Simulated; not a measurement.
# Ge: field gradients as cell or settings change, part 2 of 4

Aim: follow the field gradients at the nuclei of Ge through further changes. The cell is an entry of the Crystallography Open Database (COD). Its positions were relaxed in an earlier run. Planned: z stretched by -2 %, ions relaxed; z stretched by -1 %, ions relaxed; z stretched by +1 %, ions relaxed; z stretched by +2 %, ions relaxed.

DFT, PBE, plane-wave PAW, default files, scalar-relativistic, frozen cores. Earlier steps stand in the parts before.

## Step 3: Z stretched by -1 %, ions relaxed

Contents of input.yaml:

```yaml
crystal:
  lattice:
    - [5.93, 0.0, 0.0]
    - [0.0, 5.93, 0.0]
    - [0.0, 0.0, 6.9102]
  atoms:
    - { symbol: Ge, position: [0.0898950499, 0.0898950499, 0.0] }
    - { symbol: Ge, position: [0.4101049501, 0.5898950499, 0.75] }
    - { symbol: Ge, position: [0.9101049501, 0.9101049501, 0.5] }
    - { symbol: Ge, position: [0.5898950499, 0.4101049501, 0.25] }
    - { symbol: Ge, position: [0.1723421976, 0.3691194162, 0.259502272] }
    - { symbol: Ge, position: [0.1308805838, 0.6723421976, 0.009502272] }
    - { symbol: Ge, position: [0.8276578024, 0.6308805838, 0.759502272] }
    - { symbol: Ge, position: [0.8691194162, 0.3276578024, 0.509502272] }
    - { symbol: Ge, position: [0.6723421976, 0.1308805838, -0.009502272] }
    - { symbol: Ge, position: [0.6308805838, 0.8276578024, 0.240497728] }
    - { symbol: Ge, position: [0.3276578024, 0.8691194162, 0.490497728] }
    - { symbol: Ge, position: [0.3691194162, 0.1723421976, 0.740497728] }
kpoints:
  mp_grid: { grid: [8, 8, 7] }
scf:
  occupations: { method: fermi_dirac, width: 0.02 }
hamiltonian:
  xc: pbe
  pseudopotentials: { kind: paw, frozen_core: stored }
output:
  forces: true
  stress: true
  populations: true
  efg: { quadrupole_moments_barn: { Ge: -0.196 } }
  write_density: true
  write_potential: true
  elf: true
  volumetric_format: npy
relax:
  f_tol: 0.02
  max_steps: 60
```

On the command line:

```sh
$ dft run input.yaml --threads 4 --pin off --max-ram 8192MiB --backend cpu --events-out ev --progress --plain --runs-dir out
```

Standard output:

```text
Warning: output.stress: scf.convergence.dr2_threshold = 1e-7 eV (the SCF's general default) is looser than the 1.2e-9 eV advised for a printed stress (1e-10 eV for each atom of the cell: 12). What an SCF threshold leaves in a stress goes as its square root, and in the free energy as the threshold itself, and one threshold admits the most on a small cell: of the crystals measured, under no hybrid functional and no lock of the moments, on runs that ended without the residual-converged pass, on stresses that held no estimate of that error, the worst erred by over 100 MPa in a component at 1e-7 eV an atom and by under 5 at 1e-10. Every solve of this run answers to scf.convergence.dr2_threshold, and the tensor of one is reported: a single SCF on the reported geometry and on this run's grids (its basis.xc_grid and basis.ecutrho_ratio typed), with scf.convergence.dr2_threshold at 1.2e-9 eV or tighter, prints it and tightens no other solve. Else set scf.convergence.dr2_threshold to 1.2e-9 eV or tighter. The threshold is an SCF's pass mark: one that does not reach it within its budget of iterations ends unconverged, or closes short of it on a stop that the run arms, and scf.convergence.dr2_threshold's page says what that costs each kind of run
Warning: RAYON_NUM_THREADS=4 ignored (pool sized by the plan → 4); use --threads N
Engine: dft, x86_64-unknown-linux-gnu
Pseudopotentials: kind: paw
Pseudopotential: Ge, paw, valence charge 14, recommended cutoff 420 eV (normal), Ge.paw
Functional definition: PBE
  parameter kappa = 0.804
  parameter beta = 0.06672455060314922
  exchange = pbe_x(kappa = kappa, mu = beta*pi^2/3)
  correlation = pbe_c(beta = beta)
Crystal: 12 atoms, lattice volume = 242.996 Å³
Basis set: ecut = 420 eV, 4703 PW (Γ), exchange–correlation on 80×80×96 points (8 copies of the dense FFT grid, shifted against one another)
Bands: 101, of which v1, the nominal top of the filled ones, is band 84 counted from 1 (83 counted from 0)
Symmetry: 8 space group operations
Space group: P43212 (ITA 96), of the structure as read, at distance tolerance 6.2e-5 Å
k-points: 60 of 448 (time reversal used)
Non-local potential: Ge, projectors of the file, l = 0: 2, l = 1: 2, l = 2: 3, l = 3: 1
PAW form: soft (Blöchl's): semilocal exchange-correlation on the pseudo side does not see the compensation charge
PAW one-centre angular grid: Ge, 590 points (default); XC on 64 Gauss nodes
Initial density: superposition of atomic densities (neutral atoms: chi_scale 0, normalization atom), corrected by the library's trained network
Initial wavefunctions: pseudopotential atomic-orbital guess
Functional: x = pbe(κ = 0.804, μ = 0.2195149727645171), c = pbe(β = 0.06672455060314922)
SCF iter   1: F=—  HF=-51537.935257 eV  |F-HF|=—  |Δ(HF+E_count)|=         —  Δρ=1.69e-3  dr2=5.11e-3  ethr=1.77e-3  ⟨swp⟩=6.0  Hψ=21570  notcnv=0  defer=11
preconditioner: auto → Resta (q_TF=auto, 2.566 Å⁻¹)  ε∞=2.9  [insulator: Δε(μ)=0.545 eV  Ē_g=22.387 eV  σ=0.020 eV  W_gap=1.00  n_scr=80 (ndim 8)  ℏωp=30.9 eV  f_vac=0.000  D(μ)=0.00/eV (n_scr^D=0)  ε∞_Penn≈2.9]
SCF iter   2: F=—  HF=-51537.930941 eV  |F-HF|=—  |Δ(HF+E_count)|=   4.32e-3  Δρ=9.88e-4  dr2=1.70e-3  ethr=3.04e-6  ⟨swp⟩=2.0  Hψ=11202  notcnv=0  defer=390
SCF iter   3: F=—  HF=-51537.931157 eV  |F-HF|=—  |Δ(HF+E_count)|=   2.16e-4  Δρ=4.52e-4  dr2=3.74e-4  ethr=1.01e-6  ⟨swp⟩=2.0  Hψ=10416  notcnv=0  defer=390
SCF iter   4: F=—  HF=-51537.931326 eV  |F-HF|=—  |Δ(HF+E_count)|=   1.69e-4  Δρ=1.37e-4  dr2=2.79e-5  ethr=2.23e-7  ⟨swp⟩=2.0  Hψ=6831  notcnv=0  defer=390
iter 5 did not close the SCF: its close was put off for the readings that it lacked (scf_convergence_deferred on its scf_iter line)
SCF iter   5: F=-51537.931302 eV  HF=-51537.931302 eV  |F-HF|=4.97e-8  |Δ(HF+E_count)|=   2.33e-5  Δρ=1.53e-5  dr2=4.64e-7  ethr=1.66e-8  ⟨swp⟩=2.0  Hψ=10431  notcnv=0  defer=390
SCF iter   6: F=-51537.931302 eV  HF=-51537.931303 eV  |F-HF|=3.46e-7  |Δ(HF+E_count)|=   3.48e-7  Δρ=7.39e-6  dr2=1.19e-7  ethr=2.76e-10  ⟨swp⟩=6.0  Hψ=33507  notcnv=0
SCF 1 converged in 6 iterations: F = -51537.931302 eV  dr2 = 1.19e-7
relax step   1: F+E_penalty+E_count = -51537.93130242 eV  Δ(F+E_penalty+E_count) = +0.000e0 eV  max|allowed force component| = 5.863e-2 eV/Å  Δτ_max = 0.0000 Å  (6 SCF iters, dr2 threshold 1.00e-5 eV, accepted)
Initial density: handed on by an earlier stage of this run
Initial wavefunctions: those handed on with the density
iter 1 solved again at ethr=1.01e-6 eV; its pass at ethr=3.10e-3 eV (dr2=1.69e-3 eV) is discarded
SCF iter   1: F=—  HF=-51537.936337 eV  |F-HF|=—  |Δ(HF+E_count)|=         —  Δρ=1.20e-3  dr2=1.73e-3  ethr=1.01e-6  ⟨swp⟩=2.0  Hψ=16510  notcnv=0  defer=659
preconditioner: auto → Resta (q_TF=auto, 2.566 Å⁻¹)  ε∞=2.9  [insulator: Δε(μ)=0.527 eV  Ē_g=22.377 eV  σ=0.020 eV  W_gap=1.00  n_scr=80 (ndim 8)  ℏωp=30.9 eV  f_vac=0.000  D(μ)=0.00/eV (n_scr^D=0)  ε∞_Penn≈2.9]
SCF iter   2: F=—  HF=-51537.936212 eV  |F-HF|=—  |Δ(HF+E_count)|=   1.24e-4  Δρ=6.37e-4  dr2=4.60e-4  ethr=1.01e-6  ⟨swp⟩=1.5  Hψ=5517  notcnv=0  defer=659
SCF iter   3: F=—  HF=-51537.936224 eV  |F-HF|=—  |Δ(HF+E_count)|=   1.22e-5  Δρ=6.11e-5  dr2=6.75e-6  ethr=2.74e-7  ⟨swp⟩=2.0  Hψ=6455  notcnv=0  defer=659
SCF iter   4: F=—  HF=-51537.936150 eV  |F-HF|=—  |Δ(HF+E_count)|=   7.44e-5  Δρ=1.45e-5  dr2=3.40e-7  ethr=4.02e-9  ⟨swp⟩=2.0  Hψ=10441  notcnv=0  defer=659
SCF iter   5: F=-51537.936150 eV  HF=-51537.936150 eV  |F-HF|=2.06e-8  |Δ(HF+E_count)|=   3.22e-7  Δρ=5.62e-6  dr2=5.06e-8  ethr=5.95e-11  ⟨swp⟩=7.0  Hψ=36540  notcnv=0
SCF 2 converged in 5 iterations: F = -51537.936150 eV  dr2 = 5.06e-8
relax step   2: F+E_penalty+E_count = -51537.93614961 eV  Δ(F+E_penalty+E_count) = -4.847e-3 eV  max|allowed force component| = 8.910e-3 eV/Å  Δτ_max = 0.0181 Å  (5 SCF iters, accepted)
NSCF: frozen V_eff on 60 k-points
the band table was solved once a step of the walk had ended and its energy, with any forces and stress, was formed, with the checks that follow a solve (25817 applications of the Hamiltonian). They found nothing against the state; the energy, forces and stress were not computed again (output.eigenvalues in the input reference)
SCF converged after 5 iterations
Free energy (F): -51537.936150 eV
Harris-Foulkes:  -51537.936150 eV  (|F-HF|=2.06e-8)
Internal energy: -51537.936150 eV  (E = F + TS)
E sigma→0 (E₀):  -51537.936150 eV
Entropy (-TS):   -0.000000 eV (-0.000 meV/atom)
Fermi energy:    9.751491 eV
--- Per-component energies (eV) ---
  E_band       = -1551.840556
  E_kinetic    = 1336.104535
  E_local      = -27552.964118  (includes V_loc(G=0)·N_el)
  E_nonlocal   = 5013.547725
  E_hartree    = 12082.831333
  E_xc         = -908.055430
  E_vxc        = -776.824750  (∫ρ·V_xc dr)
  E_paw        = -24228.877118  (= ΣΔE_a)
  E_vpaw       = -3737.385492  (= ΣTr[D̂ρ^β])
  E_aug_tail   = 0.003941  (compensation charges beyond the density's cutoff)
  E_ewald      = -17280.527017
  E_smearing   = -0.000000  (= −TS)
  E_closure    = -0.000000  (closes the sum)
  Σ components = -51537.936150   (vs F -51537.936150, Δ=0.00e0)
--- Forces (eV/Å), atoms counted from 1 ---
  atom   1  Ge    -0.00152411    -0.00152411     0.00000000
  atom   2  Ge     0.00152411    -0.00152411    -0.00000000
  atom   3  Ge     0.00152411     0.00152411     0.00000000
  atom   4  Ge    -0.00152411     0.00152411    -0.00000000
  atom   5  Ge     0.00890972    -0.00524149     0.00250635
  atom   6  Ge     0.00524149     0.00890972     0.00250635
  atom   7  Ge    -0.00890972     0.00524149     0.00250635
  atom   8  Ge    -0.00524149    -0.00890972     0.00250635
  atom   9  Ge     0.00890972     0.00524149    -0.00250635
  atom  10  Ge     0.00524149    -0.00890972    -0.00250635
  atom  11  Ge    -0.00890972    -0.00524149    -0.00250635
  atom  12  Ge    -0.00524149     0.00890972    -0.00250635
  max |Σ_I F_I| component: 1.73e-17 eV/Å
--- Stress (GPa, compression-positive) ---
        3.541011       0.000000       0.000000
        0.000000       3.541011       0.000000
        0.000000       0.000000       3.569782
  P = ⅓ Tr σ = 3.5506 GPa (35.506 kbar)
--- PAW observables at the nuclei: V_zz in 10²¹ V/m², potentials from the cell's mean, atoms counted from 1 ---
  atom   1  Ge V_zz =    +4.422891   η = 0.7757   by run symmetry: allowed   C_q = -20.9612 MHz
            electrostatic potential = -4323.113368 V   contact ρ = none
  atom   2  Ge V_zz =    +4.422891   η = 0.7757   by run symmetry: allowed   C_q = -20.9612 MHz
            electrostatic potential = -4323.113368 V   contact ρ = none
  atom   3  Ge V_zz =    +4.422891   η = 0.7757   by run symmetry: allowed   C_q = -20.9612 MHz
            electrostatic potential = -4323.113368 V   contact ρ = none
  atom   4  Ge V_zz =    +4.422891   η = 0.7757   by run symmetry: allowed   C_q = -20.9612 MHz
            electrostatic potential = -4323.113368 V   contact ρ = none
  atom   5  Ge V_zz =    +5.604768   η = 0.8608   by run symmetry: allowed   C_q = -26.5624 MHz
            electrostatic potential = -4323.088336 V   contact ρ = none
  atom   6  Ge V_zz =    +5.604768   η = 0.8608   by run symmetry: allowed   C_q = -26.5624 MHz
            electrostatic potential = -4323.088336 V   contact ρ = none
  atom   7  Ge V_zz =    +5.604768   η = 0.8608   by run symmetry: allowed   C_q = -26.5624 MHz
            electrostatic potential = -4323.088336 V   contact ρ = none
  atom   8  Ge V_zz =    +5.604768   η = 0.8608   by run symmetry: allowed   C_q = -26.5624 MHz
            electrostatic potential = -4323.088336 V   contact ρ = none
  atom   9  Ge V_zz =    +5.604768   η = 0.8608   by run symmetry: allowed   C_q = -26.5624 MHz
            electrostatic potential = -4323.088336 V   contact ρ = none
  atom  10  Ge V_zz =    +5.604768   η = 0.8608   by run symmetry: allowed   C_q = -26.5624 MHz
            electrostatic potential = -4323.088336 V   contact ρ = none
  atom  11  Ge V_zz =    +5.604768   η = 0.8608   by run symmetry: allowed   C_q = -26.5624 MHz
            electrostatic potential = -4323.088336 V   contact ρ = none
  atom  12  Ge V_zz =    +5.604768   η = 0.8608   by run symmetry: allowed   C_q = -26.5624 MHz
            electrostatic potential = -4323.088336 V   contact ρ = none
--- Band table (eV; the first three rows and the last of 60) ---
  k-point 0: bands = ["-14.8935", "-14.8664", "-14.8664", "-14.8506", "-14.8505", "-14.8505", "-14.8407", "-14.8300", "-14.8266", "-14.8266", "-14.8249", "-14.8222", "-14.8185", "-14.7920", "-14.7814", "-14.7797", "-14.7797", "-14.7556", "-14.7525", "-14.7525", "-14.7474", "-14.7474", "-14.7443", "-14.7416", "-14.7221", "-14.7161", "-14.7156", "-14.7156", "-14.7077", "-14.6925", "-14.6925", "-14.6835", "-14.6803", "-14.6694", "-14.6694", "-14.6603", "-14.6559", "-14.6559", "-14.6549", "-14.6529", "-14.6502", "-14.6275", "-14.6275", "-14.6271", "-14.6058", "-14.6058", "-14.5954", "-14.5954", "-14.5892", "-14.5827", "-14.5785", "-14.5642", "-14.5591", "-14.5591", "-14.5529", "-14.5490", "-14.5482", "-14.5160", "-14.5160", "-14.5023", "-3.1145", "-0.5602", "-0.5602", "0.2714", "0.7487", "0.7487", "0.8903", "3.1465", "3.6500", "3.6500", "3.7755", "4.1167", "5.5127", "5.8101", "5.8101", "5.9587", "6.3260", "6.5267", "6.5267", "7.7715", "8.3935", "8.4379", "8.4379", "9.2901", "10.8956", "11.1530", "11.1530", "11.9595", "12.6859", "13.0630", "13.2377", "13.8177", "13.8177", "13.8909", "14.3326", "14.3326", "15.5805", "15.7534", "15.9854", "15.9854", "16.1854"]
  k-point 1: bands = ["-14.8935", "-14.8745", "-14.8585", "-14.8501", "-14.8499", "-14.8496", "-14.8412", "-14.8301", "-14.8299", "-14.8288", "-14.8264", "-14.8242", "-14.8098", "-14.7899", "-14.7803", "-14.7790", "-14.7783", "-14.7577", "-14.7554", "-14.7524", "-14.7462", "-14.7449", "-14.7441", "-14.7433", "-14.7248", "-14.7218", "-14.7143", "-14.7141", "-14.7047", "-14.6977", "-14.6883", "-14.6873", "-14.6805", "-14.6698", "-14.6656", "-14.6636", "-14.6573", "-14.6564", "-14.6537", "-14.6506", "-14.6479", "-14.6304", "-14.6270", "-14.6239", "-14.6116", "-14.5992", "-14.5971", "-14.5926", "-14.5905", "-14.5839", "-14.5803", "-14.5649", "-14.5599", "-14.5571", "-14.5570", "-14.5481", "-14.5437", "-14.5191", "-14.5132", "-14.5029", "-3.0570", "-1.1608", "0.0023", "0.2828", "0.5581", "0.9161", "1.0718", "2.8780", "3.3419", "3.8614", "3.9075", "4.0674", "5.2591", "5.3636", "6.1842", "6.2680", "6.6246", "6.6338", "6.8518", "7.6111", "8.1284", "8.3636", "8.5764", "8.9182", "11.1867", "11.2423", "11.4742", "12.1514", "12.4863", "12.6370", "12.7198", "12.9931", "13.5119", "13.7423", "15.1339", "15.1828", "15.2089", "15.6035", "15.8378", "16.3206", "16.3905"]
  k-point 2: bands = ["-14.8932", "-14.8820", "-14.8520", "-14.8484", "-14.8482", "-14.8481", "-14.8425", "-14.8353", "-14.8327", "-14.8293", "-14.8290", "-14.8243", "-14.7976", "-14.7855", "-14.7779", "-14.7778", "-14.7745", "-14.7626", "-14.7601", "-14.7549", "-14.7475", "-14.7431", "-14.7421", "-14.7412", "-14.7297", "-14.7263", "-14.7175", "-14.7110", "-14.7028", "-14.6976", "-14.6968", "-14.6850", "-14.6805", "-14.6719", "-14.6667", "-14.6629", "-14.6574", "-14.6558", "-14.6517", "-14.6516", "-14.6413", "-14.6321", "-14.6266", "-14.6233", "-14.6105", "-14.5978", "-14.5954", "-14.5938", "-14.5874", "-14.5872", "-14.5844", "-14.5691", "-14.5596", "-14.5583", "-14.5542", "-14.5482", "-14.5371", "-14.5225", "-14.5106", "-14.5043", "-2.8854", "-1.7250", "0.3128", "0.4542", "0.4575", "0.9719", "1.4933", "2.4238", "3.1377", "3.8345", "3.9650", "4.0002", "4.9689", "5.1773", "6.3018", "6.6905", "7.1306", "7.2474", "7.2729", "7.3730", "7.8497", "8.3782", "8.3895", "8.6072", "11.1284", "11.3623", "11.7423", "11.7573", "11.8958", "12.0607", "12.4091", "12.8230", "13.6435", "14.3377", "14.8277", "15.2297", "15.3149", "15.6294", "15.7782", "15.7958", "15.8440"]
  k-point 59: bands = ["-14.8743", "-14.8743", "-14.8719", "-14.8719", "-14.8418", "-14.8418", "-14.8387", "-14.8387", "-14.8095", "-14.8095", "-14.8084", "-14.8084", "-14.7884", "-14.7884", "-14.7880", "-14.7880", "-14.7617", "-14.7617", "-14.7584", "-14.7584", "-14.7447", "-14.7447", "-14.7428", "-14.7428", "-14.7296", "-14.7296", "-14.7249", "-14.7249", "-14.6947", "-14.6947", "-14.6924", "-14.6924", "-14.6673", "-14.6673", "-14.6650", "-14.6650", "-14.6465", "-14.6465", "-14.6394", "-14.6394", "-14.6289", "-14.6289", "-14.6276", "-14.6276", "-14.6121", "-14.6121", "-14.6108", "-14.6108", "-14.5839", "-14.5839", "-14.5820", "-14.5820", "-14.5637", "-14.5637", "-14.5597", "-14.5597", "-14.5319", "-14.5319", "-14.5307", "-14.5307", "-0.9600", "-0.9600", "-0.8920", "-0.8920", "0.0372", "0.0372", "0.1834", "0.1834", "4.6344", "4.6344", "5.1252", "5.1252", "6.5813", "6.5813", "7.0458", "7.0458", "7.9916", "7.9916", "8.0644", "8.0644", "8.3745", "8.3745", "8.5174", "8.5174", "10.6399", "10.6399", "10.6709", "10.6709", "11.2807", "11.2807", "11.4907", "11.4907", "13.4375", "13.4375", "13.4775", "13.4775", "14.7703", "14.7703", "14.8499", "14.8499", "15.8250"]
--- Relaxed structure (2 steps of the walk, 2 accepted, 0 SCFs on fresh bases) ---
  F+E_penalty+E_count = -51537.93614961 eV   max|allowed force component| = 8.910e-3 eV/Å
  atoms:
    - { symbol: Ge, position: [0.09072673922915037, 0.09072673922915037, 0.0] }
    - { symbol: Ge, position: [0.40927326077084963, 0.5907267392291503, 0.75] }
    - { symbol: Ge, position: [0.9092732607708497, 0.9092732607708497, 0.5] }
    - { symbol: Ge, position: [0.5907267392291503, 0.40927326077084963, 0.25] }
    - { symbol: Ge, position: [0.17354405908380627, 0.36907667479942013, 0.2619097005514682] }
    - { symbol: Ge, position: [0.1309233252005799, 0.6735440590838063, 0.011909700551468304] }
    - { symbol: Ge, position: [0.8264559409161937, 0.6309233252005799, 0.7619097005514682] }
    - { symbol: Ge, position: [0.8690766747994202, 0.3264559409161937, 0.5119097005514683] }
    - { symbol: Ge, position: [0.6735440590838063, 0.1309233252005799, -0.011909700551468304] }
    - { symbol: Ge, position: [0.6309233252005799, 0.8264559409161937, 0.2380902994485317] }
    - { symbol: Ge, position: [0.3264559409161937, 0.8690766747994202, 0.48809029944853166] }
    - { symbol: Ge, position: [0.36907667479942013, 0.17354405908380627, 0.7380902994485317] }
--- Löwdin populations: 12 sites ---
  site symbol       q [e]
     0     Ge     13.9600
     1     Ge     13.9600
     2     Ge     13.9600
     3     Ge     13.9600
     4     Ge     13.9889
     5     Ge     13.9889
     6     Ge     13.9889
     7     Ge     13.9889
     8     Ge     13.9889
     9     Ge     13.9889
    10     Ge     13.9889
    11     Ge     13.9889
  spilling = 0.001479 (of n_electrons = 168.000000)
```

It took 90 s on 4 threads of Intel Xeon Platinum 8259CL at 2.50GHz (Skylake/Cascade Lake), shared host; peak memory 1.8 GiB.

Relaxation path:

```tsv
step	energy change (eV)	largest force component (eV/Å)
1	0.0000	0.059
2	-0.0048	0.009
```

Largest displacement: 0.018 Å (atom 8 and its like, Ge); mean 0.014 Å.

The run ends with gap on the mesh 0.53 eV, largest force 0.011 eV/Å, pressure 3.6 GPa.

Against step 2 (V_zz in 10²¹ V/m²):

```tsv
site	atoms	V_zz, step 2	V_zz, step 3	η, step 2	η, step 3
Ge1	1, 2, 3, …	4.55	4.42	0.78	0.78
Ge5	5, 6, 7, …	5.63	5.60	0.88	0.86
```

The sizes of the gradients above 0.15 moved by 2.8 % at Ge1 (4.55 to 4.42). With rigid cores the core electrons don't respond to the crystal's field.

Density in a lattice plane of the grid's cell (edges 5.93 and 5.93 Å, at 0.000 of the third edge), which holds Ge.

Ten even steps from '0' (0.05 e/Å³) to '9' (47.89 e/Å³):
```
000000000000000000000000
000000000000000000000000
000000000000000000000000
000000000000000000000000
000110000000000000000000
003741000000000000000000
003741000000000000000000
000100000000000000000000
000000000000000000000000
000000000000000000000000
000000000000000000000000
000000000000000000000000
000000000000000000000000
000000000000000000000000
000000000000000000000000
000000000000000011000000
013200000000000385100000
049610000000000374100000
025300000000000010000000
000000000000000000000000
```
Columns run along the first of these edges and rows up along the second, over one cell in 24 and 20 even steps from the bottom left corner. Atoms in the plane (fractional): Ge at (0.09, 0.09), Ge at (0.13, 0.67), Ge at (0.67, 0.13).

ELF in the same plane.

Values, 12 rows by 12 columns:
```
0.49 0.58 0.62 0.49 0.13 0.07 0.26 0.48 0.49 0.37 0.21 0.28
0.53 0.55 0.53 0.50 0.25 0.07 0.12 0.27 0.28 0.15 0.08 0.21
0.38 0.18 0.14 0.37 0.45 0.17 0.08 0.11 0.11 0.09 0.15 0.37
0.36 0.03 0.01 0.31 0.52 0.28 0.09 0.07 0.08 0.11 0.28 0.49
0.40 0.23 0.20 0.40 0.50 0.25 0.09 0.07 0.07 0.11 0.27 0.48
0.41 0.40 0.40 0.40 0.25 0.11 0.07 0.09 0.09 0.08 0.12 0.26
0.13 0.22 0.23 0.14 0.07 0.06 0.11 0.25 0.28 0.17 0.07 0.07
0.17 0.25 0.24 0.13 0.05 0.07 0.25 0.50 0.52 0.45 0.25 0.13
0.38 0.38 0.42 0.36 0.13 0.14 0.40 0.40 0.31 0.37 0.50 0.49
0.32 0.09 0.26 0.42 0.24 0.23 0.40 0.20 0.01 0.14 0.53 0.62
0.17 0.02 0.09 0.38 0.25 0.22 0.40 0.23 0.03 0.18 0.55 0.58
0.34 0.17 0.32 0.38 0.17 0.13 0.41 0.40 0.36 0.38 0.53 0.49
```
Columns run along the first of these edges and rows up along the second, over one cell in 12 and 12 even steps from the bottom left corner. Atoms in the plane (fractional): Ge at (0.09, 0.09), Ge at (0.13, 0.67), Ge at (0.67, 0.13).

Both are smooth fields of the valence electrons: close to the nuclei they are not physical.

Maxima of ELF outside the ion cores: 0.76 on the Ge–Ge line, 1.2 Å from Ge; 0.74 beside Ge, off the lines to its neighbours, 1.2 Å from Ge.

[end of part 2 of 4]
